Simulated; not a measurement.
# SnAu: a trial structure relaxed, part 2 of 2

Aim: relax SnAu from this start, structure listed in a database for this formula (P6_3/mmc, No. 194), and see where it ends.

DFT r2SCAN, scalar-relativistic, plane waves, PAW. The steps go on from the part before.

### 3 Full relaxation

The input, input.yaml:

```yaml
crystal:
  lattice:
    - [4.3610265769, 0.0, 0.0]
    - [-2.1805132884, 3.7767598022, 0.0]
    - [0.0, 0.0, 5.59400424]
  atoms:
    - { symbol: Sn, position: [0.66666667, 0.33333333, 0.75] }
    - { symbol: Sn, position: [0.33333333, 0.66666667, 0.25] }
    - { symbol: Au, position: [0.0, 0.0, 0.5] }
    - { symbol: Au, position: [0.0, 0.0, 0.0] }
basis:
  ecutwfc: 500
kpoints:
  mp_grid: { grid: [12, 12, 8] }
hamiltonian:
  xc: r2scan
scf:
  occupations: { method: gaussian, width: 0.1 }
output:
  forces: true
  stress: true
  eigenvalues: true
relax:
  adjacent_minimum: "off"
  f_tol: 0.01
  max_steps: 80
  cell: { stress_tol: 0.05 }
```

Started as:

```console
$ dft run input.yaml --threads 1 --pin off --max-ram 2560MiB --backend cpu --events-out ev --progress --plain --runs-dir out
```

Log:

```text
Warning: RAYON_NUM_THREADS=1 ignored (pool sized by the plan → 1); use --threads N
Engine: dft, x86_64-unknown-linux-gnu
Pseudopotentials: kind: paw
Pseudopotential: Sn, paw, valence charge 14, recommended cutoff 500 eV (meta_gga), Sn.paw
Pseudopotential: Au, paw, valence charge 19, recommended cutoff 500 eV (meta_gga), Au.paw
Functional definition: r2SCAN
  parameter k0 = 0.174
  parameter k1 = 0.065
  parameter a1 = 4.9479
  exchange = r2scan_x(k0 = k0, k1 = k1, a1 = a1)
  correlation = r2scan_c
Crystal: 4 atoms, lattice volume = 92.136 Å³
Basis set: ecut = 500 eV, 2331 PW (Γ), exchange–correlation on 128×128×180 points (64 copies of the dense FFT grid, shifted against one another)
Bands: 40, of which v1, the nominal top of the filled ones, is band 33 counted from 1 (32 counted from 0)
Symmetry: 24 space group operations
Space group: P63/mmc (ITA 194), of the structure as read, at distance tolerance 4.5e-5 Å
k-points: 95 of 1152
Non-local potential: Sn, projectors of the file, l = 0: 2, l = 1: 2, l = 2: 2, l = 3: 2
Non-local potential: Au, projectors of the file, l = 0: 3, l = 1: 2, l = 2: 2, l = 3: 1
PAW form: soft (Blöchl's): semilocal exchange-correlation on the pseudo side does not see the compensation charge
PAW frozen core: Sn, regenerated for the run's functional (the file was generated under x = pbe(κ = 0.804, μ = 0.2195149727645171), c = pbe(β = 0.06672455060314922))
PAW frozen core: Au, regenerated for the run's functional (the file was generated under x = pbe(κ = 0.804, μ = 0.2195149727645171), c = pbe(β = 0.06672455060314922))
PAW one-centre angular grid: Sn, 590 points (default); XC on 249 of its mesh's 2787 points in the sphere
PAW one-centre angular grid: Au, 590 points (default); XC on 160 Gauss nodes
Initial density: superposition of atomic densities (neutral atoms: chi_scale 0, normalization atom), corrected by the library's trained network
Initial wavefunctions: pseudopotential atomic-orbital guess
Functional: x = r2scan, c = r2scan; τ floored in thin density (d = 2e-4 eV/Å³)
SCF iter   1: F=—  HF=-38404.816703 eV  |F-HF|=—  |Δ(HF+E_count)|=         —  Δρ=8.93e-3  dr2=9.24e-2  dr2_τ=2.12e-2  ethr=1.77e-3  ⟨swp⟩=6.9  Hψ=15526  notcnv=0  defer=18
preconditioner: auto → LDOS  [metal: Δε(μ)=0.021 eV  Ē_g=16.320 eV  σ=0.100 eV  W_gap=0.12  n_scr=22 (ndim 8)  ℏωp=27.4 eV  f_vac=0.026  D(μ)=1.18/eV (n_scr^D=2)  β→1.0]
SCF iter   2: F=—  HF=-38404.844612 eV  |F-HF|=—  |Δ(HF+E_count)|=   2.79e-2  Δρ=9.83e-3  dr2=9.57e-2  dr2_τ=1.51e-2  ethr=1.40e-4  ⟨swp⟩=2.0  Hψ=8066  notcnv=0  defer=196
SCF iter   3: F=—  HF=-38404.819876 eV  |F-HF|=—  |Δ(HF+E_count)|=   2.47e-2  Δρ=7.17e-4  dr2=5.24e-4  dr2_τ=6.68e-5  ethr=1.40e-4  ⟨swp⟩=2.1  Hψ=6176  notcnv=0  defer=196
SCF iter   4: F=—  HF=-38404.819887 eV  |F-HF|=—  |Δ(HF+E_count)|=   1.11e-5  Δρ=1.34e-4  dr2=1.04e-5  dr2_τ=6.63e-7  ethr=7.93e-7  ⟨swp⟩=2.0  Hψ=6603  notcnv=0  defer=196
SCF iter   5: F=—  HF=-38404.819891 eV  |F-HF|=—  |Δ(HF+E_count)|=   4.42e-6  Δρ=6.54e-5  dr2=3.73e-6  dr2_τ=1.26e-7  ethr=1.58e-8  ⟨swp⟩=2.0  Hψ=6551  notcnv=0  defer=196
SCF iter   6: F=-38404.819889 eV  HF=-38404.819889 eV  |F-HF|=7.29e-9  |Δ(HF+E_count)|=   1.92e-6  Δρ=8.22e-6  dr2=4.00e-8  dr2_τ=5.83e-9  ethr=1.52e-10  ⟨swp⟩=9.2  Hψ=21754  notcnv=0
SCF 1 converged in 6 iterations: F = -38404.819889 eV  dr2 = 4.00e-8
relax step   1: F+E_penalty+E_count = -38404.81988937 eV  Δ(F+E_penalty+E_count) = +0.000e0 eV  max|allowed force component| = 2.313e-17 eV/Å  Δτ_max = 0.0000 Å  P = -0.008 GPa  Ω = 92.136 Å³  (6 SCF iters, dr2 threshold 1.00e-7 eV, accepted)
Crystal: 4 atoms, lattice volume = 92.108 Å³
Basis set: ecut = 500 eV, 2319 PW (Γ), exchange–correlation on 128×128×180 points (64 copies of the dense FFT grid, shifted against one another)
Initial density: handed on by an earlier stage of this run
Initial wavefunctions: those handed on with the density
iter 1 solved again at ethr=8.13e-8 eV; its pass at ethr=3.10e-3 eV (dr2=5.36e-5 eV) is discarded
SCF iter   1: F=—  HF=-38404.819017 eV  |F-HF|=—  |Δ(HF+E_count)|=         —  Δρ=1.96e-4  dr2=1.76e-5  dr2_τ=1.01e-3  ethr=8.13e-8  ⟨swp⟩=3.0  Hψ=18592  notcnv=0
preconditioner: auto → LDOS  [metal: Δε(μ)=0.005 eV  Ē_g=16.269 eV  σ=0.100 eV  W_gap=0.03  n_scr=22 (ndim 8)  ℏωp=27.4 eV  f_vac=0.026  D(μ)=1.31/eV (n_scr^D=2)  β→1.0]
SCF iter   2: F=—  HF=-38404.820111 eV  |F-HF|=—  |Δ(HF+E_count)|=   1.09e-3  Δρ=1.25e-4  dr2=1.28e-5  dr2_τ=7.00e-7  ethr=2.67e-8  ⟨swp⟩=3.0  Hψ=8182  notcnv=0
SCF iter   3: F=—  HF=-38404.820112 eV  |F-HF|=—  |Δ(HF+E_count)|=   2.98e-7  Δρ=5.00e-5  dr2=1.64e-6  dr2_τ=8.40e-8  ethr=1.94e-8  ⟨swp⟩=2.4  Hψ=5626  notcnv=0
SCF iter   4: F=—  HF=-38404.820113 eV  |F-HF|=—  |Δ(HF+E_count)|=   8.83e-7  Δρ=2.51e-5  dr2=5.61e-7  dr2_τ=1.13e-7  ethr=2.48e-9  ⟨swp⟩=2.0  Hψ=6738  notcnv=0
SCF iter   5: F=-38404.820112 eV  HF=-38404.820112 eV  |F-HF|=1.76e-9  |Δ(HF+E_count)|=   1.34e-7  Δρ=4.04e-6  dr2=1.25e-8  dr2_τ=1.38e-9  ethr=1.38e-10  ⟨swp⟩=3.1  Hψ=16967  notcnv=0
SCF 2 converged in 5 iterations: F = -38404.820112 eV  dr2 = 1.25e-8
relax step   2: F+E_penalty+E_count = -38404.82011246 eV  Δ(F+E_penalty+E_count) = -2.231e-4 eV  max|allowed force component| = 4.395e-17 eV/Å  Δτ_max = 0.0000 Å  P = -0.005 GPa  Ω = 92.108 Å³  energy of the carried Pulay correction = +5.650e-6 eV  (5 SCF iters, dr2 threshold 9.10e-8 eV, accepted)
Initial wavefunctions: pseudopotential atomic-orbital guess (no wavefunctions were taken with the density)
iter 1 solved again at ethr=3.82e-8 eV; its pass at ethr=3.10e-3 eV (dr2=2.52e-5 eV) is discarded
SCF iter   1: F=—  HF=-38404.819545 eV  |F-HF|=—  |Δ(HF+E_count)|=         —  Δρ=2.75e-4  dr2=1.23e-6  dr2_τ=3.53e-8  ethr=3.82e-8  ⟨swp⟩=4.1  Hψ=26245  notcnv=0
SCF iter   2: F=—  HF=-38404.820102 eV  |F-HF|=—  |Δ(HF+E_count)|=   5.57e-4  Δρ=5.51e-6  dr2=1.30e-8  dr2_τ=1.16e-9  ethr=1.87e-9  ⟨swp⟩=2.0  Hψ=5347  notcnv=0
SCF iter   3: F=—  HF=-38404.820102 eV  |F-HF|=—  |Δ(HF+E_count)|=   4.24e-8  Δρ=1.89e-6  dr2=3.05e-9  dr2_τ=3.58e-10  ethr=1.97e-11  ⟨swp⟩=2.0  Hψ=6670  notcnv=0
SCF iter   4: F=—  HF=-38404.820102 eV  |F-HF|=—  |Δ(HF+E_count)|=   3.05e-9  Δρ=1.33e-6  dr2=1.70e-9  dr2_τ=2.76e-10  ethr=4.63e-12  ⟨swp⟩=2.0  Hψ=6751  notcnv=0
SCF iter   5: F=-38404.820102 eV  HF=-38404.820102 eV  |F-HF|=2.91e-11  |Δ(HF+E_count)|=  4.37e-11  Δρ=1.56e-7  dr2=1.38e-11  dr2_τ=8.51e-13  ethr=1.00e-12  ⟨swp⟩=4.4  Hψ=16964  notcnv=0
SCF 3 converged in 5 iterations: F = -38404.820102 eV  dr2 = 1.38e-11
relax step   3: F+E_penalty+E_count = -38404.82010249 eV  Δ(F+E_penalty+E_count) = +9.972e-6 eV  max|allowed force component| = 4.395e-17 eV/Å  Δτ_max = 0.0000 Å  P = -0.005 GPa  Ω = 92.108 Å³  stress off target by 3.00e-2 GPa  SCF on the basis re-selected at this cell (its energy is not comparable with the rows above)  (5 SCF iters)
basis re-selected at this cell: Δ(F+E_penalty+E_count) = +9.972e-6 eV, ΔP = -0.000 GPa vs the last step (what re-selecting the basis moved, of the pressure what is left beyond the Pulay correction that the steps carried, after the strain that the cell walked since its last selection, with what the two solves' SCF thresholds leave and, on support functions, any second-order correction that the steps lacked; it is no measure of the basis error at this ecutwfc). This SCF's stress stands 3.00e-2 GPa from its target on what of the cell is left free (relax.cell.stress_tol is 5.00e-2 GPa) and its largest allowed force component is 4.39e-17 eV/Å (relax.f_tol is 1.00e-2 eV/Å): within both
SCF converged after 5 iterations
Free energy (F): -38404.820102 eV
Harris-Foulkes:  -38404.820102 eV  (|F-HF|=2.91e-11)
Internal energy: -38404.813561 eV  (E = F + TS)
E sigma→0 (E₀):  -38404.816832 eV
Entropy (-TS):   -0.006541 eV (-1.635 meV/atom)
Fermi energy:    13.931350 eV
--- Per-component energies (eV) ---
  E_band       = -828.118137
  E_kinetic    = 1582.358057
  E_local      = -6394.633826  (includes V_loc(G=0)·N_el)
  E_nonlocal   = 82.143196
  E_hartree    = 3074.313506
  E_xc         = -1186.286237
  E_vxc        = -825.114237  (∫ρ·V_xc dr)
  E_paw        = -27780.168608  (= ΣΔE_a)
  E_vpaw       = -1477.647522  (= ΣTr[D̂ρ^β])
  E_aug_tail   = 0.001478  (compensation charges beyond the density's cutoff)
  E_vtau       = 56.147683  (kinetic-family band-sum trace: ∫τ·v_τ [+ j·A + Jᵃ·Aᵃ] dr)
  E_ewald      = -7783.659119
  E_core_change = 1.117992  (= ΣΔE_core)
  E_smearing   = -0.006541  (= −TS)
  E_closure    = 0.000000  (closes the sum)
  Σ components = -38404.820102   (vs F -38404.820102, Δ=0.00e0)
--- Forces (eV/Å), atoms counted from 1 ---
  atom   1  Sn     0.00000000    -0.00000000     0.00000000
  atom   2  Sn    -0.00000000     0.00000000    -0.00000000
  atom   3  Au     0.00000000    -0.00000000     0.00000000
  atom   4  Au     0.00000000    -0.00000000     0.00000000
  max |Σ_I F_I| component: 9.25e-18 eV/Å
--- Stress (GPa, compression-positive) ---
        0.008145      -0.000000       0.000000
       -0.000000       0.008145      -0.000000
        0.000000      -0.000000      -0.030049
  P = ⅓ Tr σ = -0.0046 GPa (-0.046 kbar)
--- Band table (eV; the first three rows and the last of 95) ---
  k-point 0: bands = ["-94.5570", "-94.5501", "-45.4980", "-45.3921", "-45.3921", "-45.3764", "-45.3764", "-45.3242", "-8.4786", "-8.4786", "-8.4601", "-8.4601", "-8.4536", "-8.4536", "-8.4398", "-8.4256", "-8.4174", "-8.4174", "2.6926", "7.1000", "7.2959", "7.4979", "7.4987", "7.4987", "8.3399", "8.3399", "8.9738", "8.9738", "9.9158", "9.9158", "12.8364", "14.8390", "14.8390", "17.1000", "17.1479", "17.3592", "17.3592", "18.1658", "20.1407", "20.1407"]
  k-point 1: bands = ["-94.5568", "-94.5504", "-45.4914", "-45.3915", "-45.3915", "-45.3770", "-45.3770", "-45.3309", "-8.4779", "-8.4779", "-8.4608", "-8.4608", "-8.4523", "-8.4523", "-8.4392", "-8.4260", "-8.4188", "-8.4188", "2.7801", "6.4568", "7.1974", "7.5537", "7.5537", "8.2585", "8.3761", "8.3761", "8.9253", "8.9253", "9.8026", "9.8026", "12.7601", "15.0024", "15.0024", "16.7716", "17.3293", "17.3293", "17.3442", "18.2501", "20.0844", "20.0844"]
  k-point 2: bands = ["-94.5560", "-94.5511", "-45.4727", "-45.3898", "-45.3898", "-45.3787", "-45.3787", "-45.3499", "-8.4758", "-8.4758", "-8.4627", "-8.4627", "-8.4484", "-8.4484", "-8.4374", "-8.4274", "-8.4229", "-8.4229", "3.0394", "5.5568", "7.4800", "7.7133", "7.7133", "8.4828", "8.4828", "8.7819", "8.7819", "8.8051", "9.5214", "9.5214", "12.7538", "15.4312", "15.4312", "15.9982", "17.2183", "17.2183", "17.8601", "18.4140", "19.9649", "19.9649"]
  k-point 94: bands = ["-94.5536", "-94.5536", "-45.4114", "-45.4114", "-45.3848", "-45.3848", "-45.3846", "-45.3846", "-8.4598", "-8.4598", "-8.4522", "-8.4522", "-8.4495", "-8.4495", "-8.4492", "-8.4492", "-8.4137", "-8.4137", "5.5769", "5.5769", "8.0276", "8.0276", "8.2453", "8.2453", "8.5418", "8.5418", "8.9763", "8.9763", "9.0469", "9.0469", "10.5170", "10.5170", "11.5915", "11.5915", "19.0176", "19.0176", "20.0416", "20.0416", "21.0453", "21.0453"]
--- Relaxed structure (2 steps of the walk, 2 accepted, 1 SCFs on fresh bases) ---
  F+E_penalty+E_count = -38404.82010249 eV   max|allowed force component| = 4.395e-17 eV/Å   (the final SCF, on the basis selected at the relaxed cell)
  cell:  # Å, volume = 92.1083 Å³
    - [4.3541849696191885, -2.882222940766072e-11, 0.0]
    - [-2.1770924847846334, 3.7708347964810027, 0.0]
    - [0.0, 0.0, 5.609887504359088]
  atoms:
    - { symbol: Sn, position: [0.6666666666666666, 0.33333333333333326, 0.7499999999999999] }
    - { symbol: Sn, position: [0.3333333333333333, 0.6666666666666666, 0.25] }
    - { symbol: Au, position: [-2.620230090672751e-35, 3.718329973984744e-36, 0.5] }
    - { symbol: Au, position: [-2.832706089195985e-35, -5.311899965286624e-37, 0.0] }
```

It took 2.7 min on 1 thread of Intel Xeon Platinum 8259CL at 2.50GHz (Skylake/Cascade Lake), shared host; peak memory 0.82 GiB.

The steps of the relaxation:

```csv
step,E - E(step 1) (eV/cell),largest force component (eV/Å),pressure (GPa),volume (Å³)
1,0.0000,0.0000,-0.01,92.14
2,-0.0002,0.0000,0.00,92.11
3,-0.0002,0.0000,0.00,92.11
```

Step 1 is the start. Step 3 repeats the geometry before it on a plane-wave basis chosen anew for that cell, so its energy need not be comparable with the rows above.

|  | before | after | change |
| --- | --- | --- | --- |
| a (Å) | 4.361 | 4.354 | -0.2 % |
| b (Å) | 4.361 | 4.354 | -0.2 % |
| c (Å) | 5.594 | 5.610 | +0.3 % |
| volume (Å³/atom) | 23.03 | 23.03 | 0.0 % |
| shortest distance (Å) | 2.797 | 2.805 | +0.3 % |
| space group (0.01 Å) | P6_3/mmc | P6_3/mmc | same |

The run keeps the 24 symmetry operations of the start, so it could not have lowered the symmetry.

### 4 A run with other settings

The input, input.yaml:

```yaml
crystal:
  lattice:
    - [4.3541849696, 0.0, 0.0]
    - [-2.1770924848, 3.7708347965, 0.0]
    - [0.0, 0.0, 5.6098875044]
  atoms:
    - { symbol: Sn, position: [0.6666666667, 0.3333333333, 0.75] }
    - { symbol: Sn, position: [0.3333333333, 0.6666666667, 0.25] }
    - { symbol: Au, position: [0.0, 0.0, 0.5] }
    - { symbol: Au, position: [0.0, 0.0, 0.0] }
basis:
  ecutwfc: "400 K"
kpoints:
  mp_grid: { grid: [12, 12, 8] }
hamiltonian:
  xc: r2scan
scf:
  occupations: { method: gaussian, width: 0.1 }
  max_iter: 80
output:
  forces: true
  eigenvalues: true
  stress: true
```

Started as:

```console
$ dft run input.yaml --threads 1 --pin off --max-ram 2560MiB --backend cpu --events-out ev --progress --plain --runs-dir out
```

Log:

```text
Error: inconsistent input (basis.ecutwfc, kpoints): the smallest per-k basis holds n_pw = 0 plane waves (k-point 1, counted from 0 among those solved) but the deck needs at least 34 band(s) per channel, and no run solves more bands than the smallest per-k basis has plane waves; raise basis.ecutwfc until the smallest per-k basis, which caps the automatic band count, holds at least 34 plane waves
```

Wall time 0.52 s (1 thread of Intel Xeon Platinum 8259CL at 2.50GHz (Skylake/Cascade Lake), shared host); peak memory 0.1 GiB.

### 5 Why it ended so

Nothing was computed: the input was turned down at the start. The line that matters: «inconsistent input (basis.ecutwfc, kpoints): the smallest per-k basis holds n_pw = 0 plane waves (k-point 1, counted from 0 among those solved) but the deck needs at least 34 band(s) per channel ...»

In the input, basis.ecutwfc is 400 K. The unit is at fault. At this value the smallest basis holds 0 plane waves, fewer than the 34 bands to be solved.

What to do: set basis.ecutwfc to 500.

### 6 Results

What follows sums up all 2 parts.

Formation energies count from the elements, computed with the same settings in runs not shown here.

```
                          quantity                                                                       value
                              cell  a = 4.354 Å, b = 4.354 Å, c = 5.610 Å, α = 90.00°, β = 90.00°, γ = 120.00°
                       space group                                                          P6_3/mmc (No. 194)
                            volume                                                               23.03 Å³/atom
                   gap on the mesh                                                                none (metal)
formation energy from the elements                                                              -0.130 eV/atom
```

What this shows: The space group stayed P6_3/mmc, and from the first guess the volume stayed at 23.03 Å³/atom. With -0.13 eV/atom it lies under the elements, which doesn't yet make it stable against other compounds of them. Spin-orbit coupling is left out for Au.
